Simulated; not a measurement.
# Ti: element swaps in one structure

Aim: put other elements on the sites of Ti (Ti → Hf; Ti → Ge), relax each crystal within the symmetry of the start, and see how size, gap and stability follow.

Computed with an electronic-structure code (DFT PBEsol, scalar-relativistic, plane waves, PAW, unless a step's input says otherwise).

1 further run of the same task is left out (set aside as unsound or not needed).

## 1. The structure to begin with

The structure is hexagonal, space group P6/mmm (No. 191). The conventional cell has a = 4.515 Å, b = 4.515 Å, c = 2.799 Å, α = 90.00°, β = 90.00°, γ = 120.00°. Ti (site symmetry 6/mmm) is surrounded by 14 Ti at 2.80 to 2.96 Å. Around Ti (site symmetry -6m2) lie 11 Ti at 2.61 to 2.96 Å.

As a file:

```
CELL_PARAMETERS angstrom
4.51529 0.00000 0.00000
-2.25765 3.91036 0.00000
0.00000 0.00000 2.79879
ATOMIC_POSITIONS crystal
Ti 0.00000 0.00000 0.00000
Ti 0.33333 0.66667 0.50000
Ti 0.66667 0.33333 0.50000
```

It goes back to an entry of the Materials Project, which need not be the stable form.

This cell was relaxed beforehand with the same method: volume 16.47 Å³/atom, gap on the mesh none (metal).

## 2. Swap Ti → Hf

Hf starts from the relaxed positions of Ti, with all lengths scaled by 1.064, a guess from tabulated radii.

## 3. Quick check of gap, pressure and forces (Hf)

Input file input.yaml:

```yaml
crystal:
  lattice:
    - [4.8058727512, 0.0, 0.0]
    - [-2.4029363756, 4.1620078899, 0.0]
    - [0.0, 0.0, 2.9789107623]
  atoms:
    - { symbol: Hf, position: [0.0, 0.0, 0.0] }
    - { symbol: Hf, position: [0.3333333333, 0.6666666667, 0.5] }
    - { symbol: Hf, position: [0.6666666667, 0.3333333333, 0.5] }
basis:
  ecutwfc: 420
kpoints:
  mp_grid: { grid: [6, 6, 6] }
hamiltonian:
  xc: pbesol
scf:
  occupations: { method: gaussian, width: 0.1 }
output:
  forces: true
  stress: true
  eigenvalues: true
```

Started as:

```sh
$ dft run input.yaml --threads 1 --pin off --max-ram 2560MiB --backend cpu --events-out ev --progress --plain --runs-dir out
```

The log of the run (excerpt; [...] marks lines left out):

```text
Warning: RAYON_NUM_THREADS=1 ignored (pool sized by the plan → 1); use --threads N
[...]
Pseudopotentials: kind: paw
Pseudopotential: Hf, paw, valence charge 26, recommended cutoff 420 eV (normal), Hf.paw
Functional definition: PBEsol
[...]
Crystal: 3 atoms, lattice volume = 59.584 Å³
Basis set: ecut = 420 eV, 1137 PW (Γ), exchange–correlation on 72×72×40 points (8 copies of the dense FFT grid, shifted against one another)
Bands: 47, of which v1, the nominal top of the filled ones, is band 39 counted from 1 (38 counted from 0)
Symmetry: 24 space group operations
Space group: P6/mmm (ITA 191), of the structure as read, at distance tolerance 3.9e-5 Å
k-points: 28 of 216
[...]
SCF iter   9: F=-46793.853239 eV  HF=-46793.853239 eV  |F-HF|=1.13e-8  |Δ(HF+E_count)|=   6.94e-8  Δρ=3.88e-6  dr2=1.56e-8  ethr=1.28e-10  ⟨swp⟩=9.5  Hψ=6011  notcnv=0
[...]
SCF converged after 9 iterations
Free energy (F): -46793.853239 eV
[...]
E sigma→0 (E₀):  -46793.847489 eV
Entropy (-TS):   -0.011500 eV (-3.833 meV/atom)
Fermi energy:    22.228590 eV
[...]
--- Forces (eV/Å), atoms counted from 1 ---
  atom   1  Hf    -0.00000000     0.00000000     0.00000000
  atom   2  Hf     0.00000000     0.00000000     0.00000000
  atom   3  Hf     0.00000000    -0.00000000    -0.00000000
[...]
--- Stress (GPa, compression-positive) ---
        8.638870      -0.000000      -0.000000
        0.000000       8.638870      -0.000000
       -0.000000      -0.000000      11.461888
  P = ⅓ Tr σ = 9.5799 GPa (95.799 kbar)
--- Band table (eV; the first three rows and the last of 28) ---
[...]
```

It took 4.5 s on 1 thread of Intel Xeon Platinum 8259CL at 2.50GHz (Skylake/Cascade Lake), shared host; peak memory 0.41 GiB.

The probe gives pressure 9.6 GPa, largest force 0.00 eV/Å, gap on this mesh none (metal). Stress or forces are large, so a loose relaxation on a coarse mesh comes first.

## 4. A loose first relaxation (Hf)

Changes to input.yaml since step 3:

```diff
@@ -21 +21,6 @@
   eigenvalues: true
+relax:
+  adjacent_minimum: "off"
+  f_tol: 0.05
+  max_steps: 60
+  cell: { stress_tol: 0.5 }
```

Started as:

```sh
$ dft run input.yaml --threads 1 --pin off --max-ram 2560MiB --backend cpu --events-out ev --progress --plain --runs-dir out
```

The log of the run:

```text
Warning: RAYON_NUM_THREADS=1 ignored (pool sized by the plan → 1); use --threads N
Engine: dft, x86_64-unknown-linux-gnu
[... 3 set-up lines as earlier in the session ...]
  exchange = pbesol_x
  correlation = pbesol_c
Crystal: 3 atoms, lattice volume = 59.584 Å³
Basis set: ecut = 420 eV, 1137 PW (Γ), exchange–correlation on 72×72×40 points (8 copies of the dense FFT grid, shifted against one another)
Bands: 47, of which v1, the nominal top of the filled ones, is band 39 counted from 1 (38 counted from 0)
[... 2 set-up lines as earlier in the session ...]
k-points: 28 of 216
Non-local potential: Hf, projectors of the file, l = 0: 3, l = 1: 2, l = 2: 2, l = 3: 3
PAW form: soft (Blöchl's): semilocal exchange-correlation on the pseudo side does not see the compensation charge
PAW frozen core: Hf, regenerated for the run's functional, and the local potential with it (the file was generated under x = pbe(κ = 0.804, μ = 0.2195149727645171), c = pbe(β = 0.06672455060314922))
PAW one-centre angular grid: Hf, 590 points (default); XC on 64 Gauss nodes
Initial density: superposition of atomic densities (neutral atoms: chi_scale 0, normalization atom), corrected by the library's trained network
Initial wavefunctions: pseudopotential atomic-orbital guess
Functional: x = pbesol(κ = 0.804, μ = 0.12345679012345678), c = pbesol(β = 0.046)
SCF iter   1: F=—  HF=-46793.892016 eV  |F-HF|=—  |Δ(HF+E_count)|=         —  Δρ=1.13e-2  dr2=2.20e-1  ethr=1.77e-3  ⟨swp⟩=5.1  Hψ=3930  notcnv=0
preconditioner: auto → Kerker (q_TF=auto, 2.854 Å⁻¹)  [metal: Δε(μ)=0.044 eV  Ē_g=17.251 eV  σ=0.100 eV  W_gap=0.24  n_scr=26 (ndim 8)  ℏωp=40.8 eV  f_vac=0.000  D(μ)=2.48/eV (n_scr^D=26)]
SCF iter   2: F=—  HF=-46793.860696 eV  |F-HF|=—  |Δ(HF+E_count)|=   3.13e-2  Δρ=4.94e-3  dr2=3.26e-2  ethr=2.83e-4  ⟨swp⟩=1.0  Hψ=1541  notcnv=0  defer=10
SCF iter   3: F=—  HF=-46793.854760 eV  |F-HF|=—  |Δ(HF+E_count)|=   5.94e-3  Δρ=1.68e-3  dr2=2.88e-3  ethr=4.18e-5  ⟨swp⟩=2.0  Hψ=1986  notcnv=0  defer=10
SCF iter   4: F=—  HF=-46793.853279 eV  |F-HF|=—  |Δ(HF+E_count)|=   1.48e-3  Δρ=1.02e-3  dr2=7.62e-4  ethr=3.69e-6  ⟨swp⟩=2.0  Hψ=2339  notcnv=0  defer=10
SCF iter   5: F=—  HF=-46793.853247 eV  |F-HF|=—  |Δ(HF+E_count)|=   3.14e-5  Δρ=2.40e-4  dr2=3.65e-5  ethr=9.77e-7  ⟨swp⟩=2.0  Hψ=2337  notcnv=0  defer=10
SCF iter   6: F=—  HF=-46793.853245 eV  |F-HF|=—  |Δ(HF+E_count)|=   1.87e-6  Δρ=7.87e-5  dr2=3.68e-6  ethr=4.68e-8  ⟨swp⟩=2.1  Hψ=2341  notcnv=0  defer=10
SCF iter   7: F=—  HF=-46793.853239 eV  |F-HF|=—  |Δ(HF+E_count)|=   6.14e-6  Δρ=5.95e-5  dr2=1.69e-6  ethr=4.72e-9  ⟨swp⟩=2.6  Hψ=2432  notcnv=0  defer=12
SCF iter   8: F=—  HF=-46793.853239 eV  |F-HF|=—  |Δ(HF+E_count)|=   2.85e-7  Δρ=1.51e-5  dr2=2.23e-7  ethr=2.17e-9  ⟨swp⟩=2.0  Hψ=2336  notcnv=0  defer=12
SCF iter   9: F=-46793.853239 eV  HF=-46793.853239 eV  |F-HF|=1.14e-8  |Δ(HF+E_count)|=   6.94e-8  Δρ=3.88e-6  dr2=1.56e-8  ethr=1.28e-10  ⟨swp⟩=9.5  Hψ=6019  notcnv=0
SCF 1 converged in 9 iterations: F = -46793.853239 eV  dr2 = 1.56e-8
relax step   1: F+E_penalty+E_count = -46793.85323891 eV  Δ(F+E_penalty+E_count) = +0.000e0 eV  max|allowed force component| = 1.789e-16 eV/Å  Δτ_max = 0.0000 Å  P = +9.580 GPa  Ω = 59.584 Å³  (9 SCF iters, dr2 threshold 1.00e-7 eV, accepted)
Crystal: 3 atoms, lattice volume = 66.474 Å³
Basis set: ecut = 420 eV, 1337 PW (Γ), exchange–correlation on 72×72×40 points (8 copies of the dense FFT grid, shifted against one another)
Initial density: handed on by an earlier stage of this run
Initial wavefunctions: those handed on with the density
iter 1 solved again at ethr=6.47e-6 eV; its pass at ethr=3.10e-3 eV (dr2=5.05e-3 eV) is discarded
SCF iter   1: F=—  HF=-46793.955384 eV  |F-HF|=—  |Δ(HF+E_count)|=         —  Δρ=3.79e-3  dr2=6.21e-3  ethr=6.47e-6  ⟨swp⟩=2.0  Hψ=7134  notcnv=0
preconditioner: auto → Kerker (q_TF=auto, 2.802 Å⁻¹)  [metal: Δε(μ)=0.061 eV  Ē_g=17.289 eV  σ=0.100 eV  W_gap=0.33  n_scr=26 (ndim 8)  ℏωp=38.6 eV  f_vac=0.000  D(μ)=2.49/eV (n_scr^D=26)]
SCF iter   2: F=—  HF=-46793.953770 eV  |F-HF|=—  |Δ(HF+E_count)|=   1.61e-3  Δρ=1.81e-3  dr2=1.71e-3  ethr=6.47e-6  ⟨swp⟩=2.0  Hψ=2383  notcnv=0
SCF iter   3: F=—  HF=-46793.953590 eV  |F-HF|=—  |Δ(HF+E_count)|=   1.79e-4  Δρ=8.94e-4  dr2=4.80e-4  ethr=2.20e-6  ⟨swp⟩=2.0  Hψ=2306  notcnv=0
SCF iter   4: F=—  HF=-46793.953548 eV  |F-HF|=—  |Δ(HF+E_count)|=   4.19e-5  Δρ=3.89e-4  dr2=9.29e-5  ethr=6.16e-7  ⟨swp⟩=2.0  Hψ=2411  notcnv=0
SCF iter   5: F=—  HF=-46793.953492 eV  |F-HF|=—  |Δ(HF+E_count)|=   5.63e-5  Δρ=6.08e-5  dr2=2.81e-6  ethr=1.19e-7  ⟨swp⟩=2.5  Hψ=2227  notcnv=0
SCF iter   6: F=—  HF=-46793.953494 eV  |F-HF|=—  |Δ(HF+E_count)|=   2.26e-6  Δρ=3.45e-5  dr2=9.62e-7  ethr=3.61e-9  ⟨swp⟩=2.0  Hψ=2411  notcnv=0
SCF iter   7: F=—  HF=-46793.953494 eV  |F-HF|=—  |Δ(HF+E_count)|=   5.66e-9  Δρ=2.29e-5  dr2=6.41e-7  ethr=1.23e-9  ⟨swp⟩=2.0  Hψ=2386  notcnv=0
SCF iter   8: F=-46793.953494 eV  HF=-46793.953494 eV  |F-HF|=1.31e-8  |Δ(HF+E_count)|=   5.85e-7  Δρ=5.91e-6  dr2=2.31e-8  ethr=3.85e-10  ⟨swp⟩=3.3  Hψ=5643  notcnv=0
SCF 2 converged in 8 iterations: F = -46793.953494 eV  dr2 = 2.31e-8
relax step   2: F+E_penalty+E_count = -46793.95349359 eV  Δ(F+E_penalty+E_count) = -1.003e-1 eV  max|allowed force component| = 1.110e-16 eV/Å  Δτ_max = 0.0000 Å  P = -3.771 GPa  Ω = 66.474 Å³  energy of the carried Pulay correction = -2.102e-3 eV  (8 SCF iters, dr2 threshold 3.00e-7 eV, accepted)
Crystal: 3 atoms, lattice volume = 64.381 Å³
Basis set: ecut = 420 eV, 1229 PW (Γ), exchange–correlation on 72×72×40 points (8 copies of the dense FFT grid, shifted against one another)
iter 1 solved again at ethr=4.68e-7 eV; its pass at ethr=3.10e-3 eV (dr2=3.65e-4 eV) is discarded
SCF iter   1: F=—  HF=-46793.983986 eV  |F-HF|=—  |Δ(HF+E_count)|=         —  Δρ=1.06e-3  dr2=4.16e-4  ethr=4.68e-7  ⟨swp⟩=2.4  Hψ=7051  notcnv=0
preconditioner: auto → Kerker (q_TF=auto, 2.817 Å⁻¹)  [metal: Δε(μ)=0.066 eV  Ē_g=17.210 eV  σ=0.100 eV  W_gap=0.33  n_scr=26 (ndim 8)  ℏωp=39.3 eV  f_vac=0.000  D(μ)=2.46/eV (n_scr^D=26)]
SCF iter   2: F=—  HF=-46793.983869 eV  |F-HF|=—  |Δ(HF+E_count)|=   1.17e-4  Δρ=5.15e-4  dr2=1.22e-4  ethr=4.68e-7  ⟨swp⟩=2.0  Hψ=2325  notcnv=0
SCF iter   3: F=—  HF=-46793.983845 eV  |F-HF|=—  |Δ(HF+E_count)|=   2.38e-5  Δρ=2.39e-4  dr2=2.96e-5  ethr=1.56e-7  ⟨swp⟩=2.0  Hψ=2324  notcnv=0
SCF iter   4: F=—  HF=-46793.983842 eV  |F-HF|=—  |Δ(HF+E_count)|=   3.33e-6  Δρ=1.03e-4  dr2=5.20e-6  ethr=3.79e-8  ⟨swp⟩=2.0  Hψ=2411  notcnv=0
SCF iter   5: F=—  HF=-46793.983839 eV  |F-HF|=—  |Δ(HF+E_count)|=   2.33e-6  Δρ=1.54e-5  dr2=2.11e-7  ethr=3.85e-10  ⟨swp⟩=3.5  Hψ=6118  notcnv=0
SCF iter   6: F=-46793.983839 eV  HF=-46793.983839 eV  |F-HF|=1.47e-7  |Δ(HF+E_count)|=   3.03e-8  Δρ=1.20e-5  dr2=9.96e-8  ethr=2.70e-10  ⟨swp⟩=4.6  Hψ=4792  notcnv=0
SCF 3 converged in 6 iterations: F = -46793.983839 eV  dr2 = 9.96e-8
relax step   3: F+E_penalty+E_count = -46793.98383920 eV  Δ(F+E_penalty+E_count) = -3.035e-2 eV  max|allowed force component| = 3.701e-16 eV/Å  Δτ_max = 0.0000 Å  P = -0.380 GPa  Ω = 64.381 Å³  energy of the carried Pulay correction = -1.491e-3 eV  (6 SCF iters, dr2 threshold 3.00e-7 eV, accepted)
Crystal: 3 atoms, lattice volume = 64.154 Å³
iter 1 solved again at ethr=5.81e-9 eV; its pass at ethr=3.10e-3 eV (dr2=4.53e-6 eV) is discarded
SCF iter   1: F=—  HF=-46793.984236 eV  |F-HF|=—  |Δ(HF+E_count)|=         —  Δρ=1.35e-4  dr2=7.87e-6  ethr=5.81e-9  ⟨swp⟩=3.0  Hψ=6816  notcnv=0
preconditioner: auto → Kerker (q_TF=auto, 2.819 Å⁻¹)  [metal: Δε(μ)=0.070 eV  Ē_g=17.229 eV  σ=0.100 eV  W_gap=0.35  n_scr=26 (ndim 8)  ℏωp=39.3 eV  f_vac=0.000  D(μ)=2.49/eV (n_scr^D=26)]
SCF iter   2: F=—  HF=-46793.984213 eV  |F-HF|=—  |Δ(HF+E_count)|=   2.30e-5  Δρ=7.01e-5  dr2=2.57e-6  ethr=5.81e-9  ⟨swp⟩=2.0  Hψ=2398  notcnv=0
SCF iter   3: F=—  HF=-46793.984212 eV  |F-HF|=—  |Δ(HF+E_count)|=   4.79e-7  Δρ=2.84e-5  dr2=4.76e-7  ethr=3.30e-9  ⟨swp⟩=2.0  Hψ=2178  notcnv=0
SCF iter   4: F=-46793.984212 eV  HF=-46793.984212 eV  |F-HF|=4.50e-8  |Δ(HF+E_count)|=   1.92e-7  Δρ=1.27e-5  dr2=7.80e-8  ethr=3.85e-10  ⟨swp⟩=6.2  Hψ=5646  notcnv=0
SCF 4 converged in 4 iterations: F = -46793.984212 eV  dr2 = 7.80e-8
relax step   4: F+E_penalty+E_count = -46793.98421213 eV  Δ(F+E_penalty+E_count) = -3.729e-4 eV  max|allowed force component| = 4.071e-16 eV/Å  Δτ_max = 0.0000 Å  P = +0.022 GPa  Ω = 64.154 Å³  energy of the carried Pulay correction = -1.424e-3 eV  (4 SCF iters, dr2 threshold 3.00e-7 eV, accepted)
Basis set: ecut = 420 eV, 1229 PW (Γ), exchange–correlation on 72×72×48 points (8 copies of the dense FFT grid, shifted against one another)
Initial wavefunctions: pseudopotential atomic-orbital guess (no wavefunctions were taken with the density)
iter 1 solved again at ethr=3.60e-9 eV; its pass at ethr=3.10e-3 eV (dr2=2.81e-6 eV) is discarded
SCF iter   1: F=—  HF=-46793.985509 eV  |F-HF|=—  |Δ(HF+E_count)|=         —  Δρ=9.79e-5  dr2=9.02e-7  ethr=3.60e-9  ⟨swp⟩=4.2  Hψ=8697  notcnv=0
preconditioner: auto → Kerker (q_TF=auto, 2.819 Å⁻¹)  [metal: Δε(μ)=0.070 eV  Ē_g=17.231 eV  σ=0.100 eV  W_gap=0.35  n_scr=26 (ndim 8)  ℏωp=39.3 eV  f_vac=0.000  D(μ)=2.49/eV (n_scr^D=26)]
SCF iter   2: F=—  HF=-46793.985505 eV  |F-HF|=—  |Δ(HF+E_count)|=   3.98e-6  Δρ=6.45e-5  dr2=1.11e-6  ethr=1.16e-9  ⟨swp⟩=3.0  Hψ=2980  notcnv=0
SCF iter   3: F=—  HF=-46793.985505 eV  |F-HF|=—  |Δ(HF+E_count)|=   3.25e-7  Δρ=3.82e-5  dr2=3.03e-7  ethr=1.16e-9  ⟨swp⟩=2.0  Hψ=2294  notcnv=0
SCF iter   4: F=—  HF=-46793.985505 eV  |F-HF|=—  |Δ(HF+E_count)|=   2.57e-8  Δρ=3.22e-6  dr2=3.78e-9  ethr=3.88e-10  ⟨swp⟩=2.2  Hψ=2332  notcnv=0
SCF iter   5: F=—  HF=-46793.985505 eV  |F-HF|=—  |Δ(HF+E_count)|=   3.33e-9  Δρ=1.24e-6  dr2=9.57e-10  ethr=3.85e-12  ⟨swp⟩=5.8  Hψ=5575  notcnv=0
SCF iter   6: F=-46793.985505 eV  HF=-46793.985505 eV  |F-HF|=9.60e-10  |Δ(HF+E_count)|=  6.11e-10  Δρ=7.87e-7  dr2=3.17e-10  ethr=1.23e-12  ⟨swp⟩=5.1  Hψ=5081  notcnv=0
SCF 5 converged in 6 iterations: F = -46793.985505 eV  dr2 = 3.17e-10
relax step   5: F+E_penalty+E_count = -46793.98550476 eV  Δ(F+E_penalty+E_count) = -1.293e-3 eV  max|allowed force component| = 4.071e-16 eV/Å  Δτ_max = 0.0000 Å  P = +0.013 GPa  Ω = 64.154 Å³  stress off target by 2.70e-2 GPa  SCF on the basis re-selected at this cell (its energy is not comparable with the rows above)  (6 SCF iters)
basis re-selected at this cell: Δ(F+E_penalty+E_count) = -1.293e-3 eV, ΔP = -0.009 GPa vs the last step (what re-selecting the basis moved, of the pressure what is left beyond the Pulay correction that the steps carried, after the strain that the cell walked since its last selection, with what the two solves' SCF thresholds leave and, on support functions, any second-order correction that the steps lacked; it is no measure of the basis error at this ecutwfc). The dense FFT grid was sized anew with the basis: this SCF ran on 36×36×24 points, the steps before it on 36×36×20, so part of this shift can come from that change (see relax.cell in the input reference). This SCF's stress stands 2.70e-2 GPa from its target on what of the cell is left free (relax.cell.stress_tol is 5.00e-1 GPa) and its largest allowed force component is 4.07e-16 eV/Å (relax.f_tol is 5.00e-2 eV/Å): within both
SCF converged after 6 iterations
Free energy (F): -46793.985505 eV
Harris-Foulkes:  -46793.985505 eV  (|F-HF|=9.60e-10)
Internal energy: -46793.973062 eV  (E = F + TS)
E sigma→0 (E₀):  -46793.979284 eV
Entropy (-TS):   -0.012442 eV (-4.147 meV/atom)
Fermi energy:    20.517650 eV
--- Per-component energies (eV) ---
  E_band       = 177.793926
  E_kinetic    = 1278.007839
  E_local      = -14917.852484  (includes V_loc(G=0)·N_el)
  E_nonlocal   = -3715.744576
  E_hartree    = 7039.348817
  E_xc         = -894.802441
  E_vxc        = -799.950206  (∫ρ·V_xc dr)
  E_paw        = -20422.946474  (= ΣΔE_a)
  E_vpaw       = 4254.635580  (= ΣTr[D̂ρ^β])
  E_aug_tail   = -0.000004  (compensation charges beyond the density's cutoff)
  E_ewald      = -15163.737015
  E_core_change = 3.753275  (= ΣΔE_core)
  E_smearing   = -0.012442  (= −TS)
  E_closure    = -0.000000  (closes the sum)
  Σ components = -46793.985505   (vs F -46793.985505, Δ=0.00e0)
--- Forces (eV/Å), atoms counted from 1 ---
  atom   1  Hf     0.00000000    -0.00000000     0.00000000
  atom   2  Hf     0.00000000    -0.00000000    -0.00000000
  atom   3  Hf     0.00000000     0.00000000     0.00000000
  max |Σ_I F_I| component: 4.19e-30 eV/Å
--- Stress (GPa, compression-positive) ---
        0.006685       0.000000       0.000000
       -0.000000       0.006685      -0.000000
        0.000000       0.000000       0.027007
  P = ⅓ Tr σ = 0.0135 GPa (0.135 kbar)
--- Band table (eV; the first three rows and the last of 28) ---
  k-point 0: bands = ["-41.2500", "-40.9847", "-40.8654", "-10.0580", "-10.0580", "-10.0402", "-10.0402", "-9.6167", "-9.3652", "-9.2623", "-9.2038", "-9.2038", "8.7558", "8.7595", "8.8009", "8.8009", "8.8097", "8.8097", "8.8490", "9.0304", "9.0463", "9.0527", "9.0527", "9.0900", "9.0900", "9.0946", "9.0946", "9.0995", "9.1055", "9.1055", "9.1431", "9.1508", "9.1509", "13.2308", "17.9323", "19.9329", "19.9329", "19.9534", "19.9636", "19.9636", "21.7035", "22.7213", "22.7213", "23.4238", "23.4238", "23.4605", "23.4605"]
  k-point 1: bands = ["-41.2414", "-40.9780", "-40.8580", "-10.0393", "-10.0393", "-10.0061", "-10.0061", "-9.7495", "-9.5334", "-9.4007", "-9.2105", "-9.2105", "8.7571", "8.7606", "8.8070", "8.8070", "8.8106", "8.8106", "8.8332", "9.0316", "9.0463", "9.0624", "9.0624", "9.0832", "9.0869", "9.0869", "9.1002", "9.1002", "9.1054", "9.1054", "9.1267", "9.1508", "9.1509", "13.9010", "18.6347", "19.3370", "19.3370", "19.5936", "19.5936", "21.0926", "22.4598", "22.4849", "22.4849", "23.0563", "23.0563", "24.2158", "24.2158"]
  k-point 2: bands = ["-41.2242", "-40.9645", "-40.8431", "-10.0016", "-10.0016", "-9.9985", "-9.9336", "-9.9336", "-9.8651", "-9.6688", "-9.2281", "-9.2281", "8.7595", "8.7627", "8.8018", "8.8018", "8.8056", "8.8310", "8.8310", "9.0339", "9.0463", "9.0537", "9.0779", "9.0779", "9.0856", "9.0856", "9.0968", "9.0968", "9.0987", "9.1200", "9.1200", "9.1506", "9.1511", "15.5991", "18.3364", "18.3364", "18.8985", "18.8985", "19.3213", "22.3352", "22.3352", "22.5286", "22.5286", "24.2243", "24.7253", "25.3064", "25.3064"]
  k-point 27: bands = ["-41.2155", "-40.8970", "-40.8970", "-10.3346", "-10.0818", "-10.0818", "-9.8453", "-9.7296", "-9.7296", "-9.6183", "-9.6183", "-9.1309", "8.7577", "8.7599", "8.7946", "8.7946", "8.7952", "8.8413", "8.8413", "9.0520", "9.0520", "9.0564", "9.0787", "9.0787", "9.0906", "9.0938", "9.0938", "9.0965", "9.0965", "9.1174", "9.1293", "9.1293", "9.1347", "17.0340", "18.5010", "18.5010", "19.3250", "19.3250", "19.3968", "21.2703", "21.2703", "21.7303", "21.7303", "23.6795", "23.9276", "25.4036", "27.5185"]
--- Relaxed structure (4 steps of the walk, 4 accepted, 1 SCFs on fresh bases) ---
  F+E_penalty+E_count = -46793.98550476 eV   max|allowed force component| = 4.071e-16 eV/Å   (the final SCF, on the basis selected at the relaxed cell)
  cell:  # Å, volume = 64.1536 Å³
    - [4.911093398993677, -3.159661824612455e-34, 2.764704096535898e-34]
    - [-2.4555466994968387, 4.253131643886591, -1.382352048267949e-34]
    - [5.875530482289731e-34, -4.896275401908108e-35, 3.0713821656444353]
  atoms:
    - { symbol: Hf, position: [-3.54398955277743e-34, -1.9280857494509573e-36, 2.2617029225063914e-35] }
    - { symbol: Hf, position: [0.33333333333333326, 0.6666666666666665, 0.5] }
    - { symbol: Hf, position: [0.6666666666666665, 0.33333333333333326, 0.5] }
```

It took 33 s on 1 thread of Intel Xeon Platinum 8259CL at 2.50GHz (Skylake/Cascade Lake), shared host; peak memory 0.45 GiB.

Relaxation path:

```csv
step,energy from step 1 (eV/cell),largest force component (eV/Å),pressure (GPa),volume (Å³)
1,0.0000,0.0000,9.58,59.58
2,-0.1003,0.0000,-3.77,66.47
3,-0.1306,0.0000,-0.38,64.38
4,-0.1310,0.0000,0.02,64.15
5,-0.1323,0.0000,0.01,64.15
```

Step 1 is the start. Step 5 repeats the geometry before it on a plane-wave basis chosen anew for that cell, so its energy need not be comparable with the rows above.

|  | before | after | change |
| --- | --- | --- | --- |
| a (Å) | 4.806 | 4.911 | +2.2 % |
| b (Å) | 4.806 | 4.911 | +2.2 % |
| c (Å) | 2.979 | 3.071 | +3.1 % |
| volume (Å³/atom) | 19.86 | 21.38 | +7.7 % |
| shortest distance (Å) | 2.775 | 2.835 | +2.2 % |
| space group (0.01 Å) | P6/mmm | P6/mmm | same |

The run keeps the 24 symmetry operations of the start, so it could not have lowered the symmetry.

(Part 1 of 3 ends here.)
